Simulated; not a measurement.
# ThN: response to a displaced atom

Aim: deform ThN (atom 2 (N) moved by (0.080, 0.000, 0.000) Å) and compute stress, forces and field gradients with LAPW, PAW and all-electron datasets made for the crystal.

Program: an electronic-structure code. Level of theory: DFT PBE, scalar-relativistic. These are calculated values, not measurements.

## Step 1: The system as given

The structure is cubic, space group Fm-3m (No. 225). Conventional cell: a = 5.150 Å, b = 5.150 Å, c = 5.150 Å, α = 90.00°, β = 90.00°, γ = 90.00°. Th (site symmetry m-3m) is surrounded by 6 N at 2.57 to 2.58 Å. N (site symmetry m-3m) has 6 Th at 2.57 to 2.58 Å as nearest neighbours.

As a file:

```cif
data_structure
_symmetry_space_group_name_H-M 'Fm-3m'
_symmetry_Int_Tables_number 225
_cell_length_a 5.1500
_cell_length_b 5.1500
_cell_length_c 5.1500
_cell_angle_alpha 90.000
_cell_angle_beta 90.000
_cell_angle_gamma 90.000
_cell_volume 136.59
loop_
_atom_site_label
_atom_site_type_symbol
_atom_site_symmetry_multiplicity
_atom_site_Wyckoff_symbol
_atom_site_fract_x
_atom_site_fract_y
_atom_site_fract_z
_atom_site_occupancy
Th1 Th 4 b 0.50000 0.00000 0.00000 1
N1 N 4 a 0.00000 0.00000 0.00000 1
```

The file gives the conventional cell by its symmetry; the runs use the cell typed in the input.

Atoms are numbered in the order of the input: Th1, N2.

## Step 2: After the deformation

Space group Fm-3m before, I4mm after.

## Step 3: Full-potential LAPW

Contents of input.yaml:

```yaml
crystal:
  lattice:
    - [0.0, 2.575, 2.575]
    - [2.575, 0.0, 2.575]
    - [2.575, 2.575, 0.0]
  atoms:
    - { symbol: Th, position: [0.5, 0.5, 0.5] }
    - { symbol: "N", position: [-0.0155339806, 0.0155339806, 0.0155339806] }
kpoints:
  mp_grid: { grid: [10, 10, 10] }
scf:
  occupations: { method: fermi_dirac, width: 0.03 }
hamiltonian:
  xc: pbe
  pseudopotentials: { kind: all_electron, lapw: { basis_error: 0.0005 } }
output:
  forces: true
  stress: true
  eigenvalues: true
```

What it wrote, shortened:

```text
LAPW: plane waves up to 8.469 Å⁻¹, error target 5.0e-4 eV per atom; small_component_spin mean_spin; N in spheres of 1.116 Å, 7 of its electrons in bands, Dirac shells []; Th in spheres of 1.379 Å, 44 of its electrons in bands, Dirac shells []
[...]
Pseudopotentials: kind: all_electron
Pseudopotential: Th, LAPW, valence charge 44, Koelling and Harmon's equation, gaussian nucleus
Pseudopotential: N, LAPW, valence charge 7, Koelling and Harmon's equation, gaussian nucleus
Functional definition: PBE
[...]
Crystal: 2 atoms, lattice volume = 34.148 Å³
Basis set: ecut = 273.25697962409305 eV, 339 PW (Γ), exchange–correlation at level 2
Bands: 31, of which v1, the nominal top of the filled ones, is band 26 counted from 1 (25 counted from 0)
Symmetry: 8 space group operations
Space group: I4mm (ITA 107), of the structure as read, at distance tolerance 3.2e-5 Å
k-points: 102 of 1000 (time reversal used)
[...]
SCF iter   1: F=—  HF=-720797.770457 eV  |F-HF|=—  |Δ(HF+E_count)|=         —  Δρ=8.80e-2  dr2=4.14e0  ethr=8.12e-3  ⟨swp⟩=2.0  Hψ=18736  notcnv=0
[...]
the basis was enlarged: its passes take 418.9 KiB over the memory plan, 1 of 1 planned eigensolver slots
[...]
SCF iter  10: F=-720795.996600 eV  HF=-720795.996600 eV  |F-HF|=3.59e-8  |Δ(HF+E_count)|=   5.84e-8  Δρ=8.13e-6  dr2=2.85e-8  ethr=7.62e-10  ⟨swp⟩=2.0  Hψ=9764  notcnv=0
[...]
SCF converged after 10 iterations
Free energy (F): -720795.996600 eV
[...]
E sigma→0 (E₀):  -720795.995074 eV
Entropy (-TS):   -0.003051 eV (-1.525 meV/atom)
Fermi energy:    22.021162 eV
[...]
--- Forces (eV/Å), atoms counted from 1 ---
  atom   1  Th     0.50996032     0.00000000     0.00000000
  atom   2  N     -0.50994690    -0.00000000     0.00000000
[...]
--- Stress (GPa, compression-positive) ---
        3.154771       0.000000       0.000000
        0.000000       2.623640       0.000000
        0.000000       0.000000       2.623640
  P = ⅓ Tr σ = 2.8007 GPa (28.007 kbar)
--- Band table (eV; the first three rows and the last of 102) ---
[...]
```

It took 51 s on 1 thread, shared host.

In short: pressure 2.80 GPa; no gap; largest force 0.510 eV/Å.

## Step 4: PAW on the default files

Edit input.yaml of step 3 so:

```diff
@@ -14,3 +14,3 @@
   xc: pbe
-  pseudopotentials: { kind: all_electron, lapw: { basis_error: 0.0005 } }
+  pseudopotentials: { kind: paw }
 output:
@@ -19 +19,2 @@
   eigenvalues: true
+  efg: { contact_densities: true }
```

What it wrote, shortened:

```text
Th: output.efg is read without spin–orbit coupling, which moves field gradients at and beside such atoms by some per cent and up to a factor of two; PAW files take it under magnetization.noncollinear and magnetization.spin_orbit
[...]
Pseudopotentials: kind: paw
Pseudopotential: Th, paw, valence charge 12, recommended cutoff 420 eV (normal)
Pseudopotential: N, paw, valence charge 5, recommended cutoff 420 eV (normal)
[... 1 set-up line as earlier in the session ...]
[...]
Crystal: 2 atoms, lattice volume = 34.148 Å³
Basis set: ecut = 420 eV, 645 PW (Γ), exchange–correlation on 50×50×50 points (8 copies of the dense FFT grid, shifted against one another)
Bands: 13, of which v1, the nominal top of the filled ones, is band 9 counted from 1 (8 counted from 0)
[... 2 set-up lines as earlier in the session ...]
[...]
Fermi energy:    16.917214 eV
[...]
--- Forces (eV/Å), atoms counted from 1 ---
  atom   1  Th     0.51106948    -0.00000000     0.00000000
  atom   2  N     -0.51107843    -0.00000000     0.00000000
[...]
--- Stress (GPa, compression-positive) ---
        3.075627       0.000000       0.000000
        0.000000       2.537024       0.000000
        0.000000       0.000000       2.537024
  P = ⅓ Tr σ = 2.7166 GPa (27.166 kbar)
--- PAW observables at the nuclei: V_zz in 10²¹ V/m², potentials from the cell's mean, atoms counted from 1 ---
  atom   1  Th V_zz =    -0.048540   η = 0.0000   by run symmetry: allowed
            electrostatic potential = -20424.201541 V   contact ρ = 31074664.895196 e/Å³
  atom   2  N  V_zz =    -0.076164   η = 0.0000   by run symmetry: allowed
            electrostatic potential = -527.533766 V   contact ρ = 1416.364178 e/Å³
--- Band table (eV; the first three rows and the last of 102) ---
  k-point 0: bands = ["-22.1769", "0.6723", "0.6995", "0.6995", "2.7159", "14.1322", "14.1322", "14.1418", "17.8398", "17.9973", "18.0095", "18.0095", "18.3318"]
[...]
```

Run time: 7.6 s. Hardware: 1 thread, shared host.

This run gives: pressure 2.72 GPa; no gap; largest force 0.511 eV/Å; Vzz Th1 -0.05 (η = 0.00), N2 -0.08 (η = 0.00) (10²¹ V/m²).

## Step 5: All-electron PAW on datasets made for the crystal

Edit input.yaml of step 4 so:

```diff
@@ -14,3 +14,3 @@
   xc: pbe
-  pseudopotentials: { kind: paw }
+  pseudopotentials: { kind: all_electron, datasets: crystal }
 output:
```

What it wrote, shortened:

```text
[...]
Th: output.efg is read without spin–orbit coupling, which moves field gradients at and beside such atoms by some per cent and up to a factor of two; PAW files take it under magnetization.noncollinear and magnetization.spin_orbit
[...]
[... 1 set-up line as earlier in the session ...]
Pseudopotential: Th, paw, valence charge 22, recommended cutoff 300 eV (normal), Koelling and Harmon's equation, gaussian nucleus
Pseudopotential: N, paw, valence charge 5, recommended cutoff 300 eV (normal), Koelling and Harmon's equation, gaussian nucleus
[... 1 set-up line as earlier in the session ...]
[...]
Crystal: 2 atoms, lattice volume = 34.148 Å³
Basis set: ecut = 300 eV, 411 PW (Γ), exchange–correlation on 48×48×48 points (8 copies of the dense FFT grid, shifted against one another)
Bands: 13, of which v1, the nominal top of the filled ones, is band 9 counted from 1 (8 counted from 0)
[... 1 set-up line as earlier in the session ...]
[...]
  atom   1  Th     0.51010228     0.00000000    -0.00000000
  atom   2  N     -0.51002996    -0.00000000     0.00000000
[...]
--- Stress (GPa, compression-positive) ---
        3.152266       0.000000       0.000000
        0.000000       2.621061       0.000000
        0.000000       0.000000       2.621061
  P = ⅓ Tr σ = 2.7981 GPa (27.981 kbar)
  It holds what live shells' own plane waves past their cutoff add
--- PAW observables at the nuclei: V_zz in 10²¹ V/m², potentials from the cell's mean, atoms counted from 1 ---
  atom   1  Th V_zz =    -0.057447   η = 0.0000   by run symmetry: allowed
            electrostatic potential = -20424.279947 V   contact ρ = 31047125.718152 e/Å³
  atom   2  N  V_zz =    -0.076224   η = 0.0000   by run symmetry: allowed
            electrostatic potential = -527.594936 V   contact ρ = 1416.624207 e/Å³
--- Band table (eV; the first three rows and the last of 102) ---
  k-point 0: bands = ["-17.0679", "5.7789", "5.8063", "5.8063", "7.8206", "19.2360", "19.2360", "19.2456", "22.9466", "23.0982", "23.1102"]
[...]
```

Run time: 25 s. Hardware: 1 thread, shared host.

Result: pressure 2.80 GPa; no gap; largest force 0.510 eV/Å; Vzz Th1 -0.06 (η = 0.00), N2 -0.08 (η = 0.00) (10²¹ V/m²).

## Step 6: Stress and forces compared

Stress (GPa, compression positive):

| method | xx | yy | zz | yz | xz | xy |
| --- | --- | --- | --- | --- | --- | --- |
| LAPW | 3.15 | 2.62 | 2.62 | 0.00 | 0.00 | 0.00 |
| PAW | 3.08 | 2.54 | 2.54 | 0.00 | 0.00 | 0.00 |
| crystal datasets | 3.15 | 2.62 | 2.62 | 0.00 | 0.00 | 0.00 |

Forces (eV/Å):

```
atom  LAPW x  LAPW y  LAPW z   PAW x  PAW y  PAW z  crystal datasets x  crystal datasets y  crystal datasets z
 Th1   0.510   0.000   0.000   0.511  0.000  0.000               0.510               0.000               0.000
  N2  -0.510   0.000   0.000  -0.511  0.000  0.000              -0.510               0.000               0.000
```

```
          method  pressure (GPa)  largest force (eV/Å)  Vzz Th1 (10²¹ V/m²)  Vzz N2 (10²¹ V/m²)  SCF cycles, all passes   time
            LAPW            2.80                 0.510                    –                   –                      10   51 s
             PAW            2.72                 0.511                -0.05               -0.08                       6  7.6 s
crystal datasets            2.80                 0.510                -0.06               -0.08                      11   25 s
```

## Step 7: Summary of results

| quantity | value |
| --- | --- |
| pressure | LAPW 2.80, PAW 2.72, crystal datasets 2.80 GPa |
| largest shear or deviatoric stress (LAPW) | 0.35 GPa |
| force on N2 along the move | -0.510 eV/Å |

**Reading.** The force on N2 points against the move, a stiffness of 6.37 eV/Å² with all periodic images moving together. No run of the undeformed cell stands beside it, so the pressure holds what the given cell had before the change. PAW: stress within 0.09 GPa of LAPW, forces within 1 meV/Å. Crystal datasets: stress within 0.01 GPa of LAPW, forces within 1 meV/Å. Spin-orbit coupling is left out, though the cell holds Th; in elements this heavy it can shift bands and gaps by tenths of an eV. 
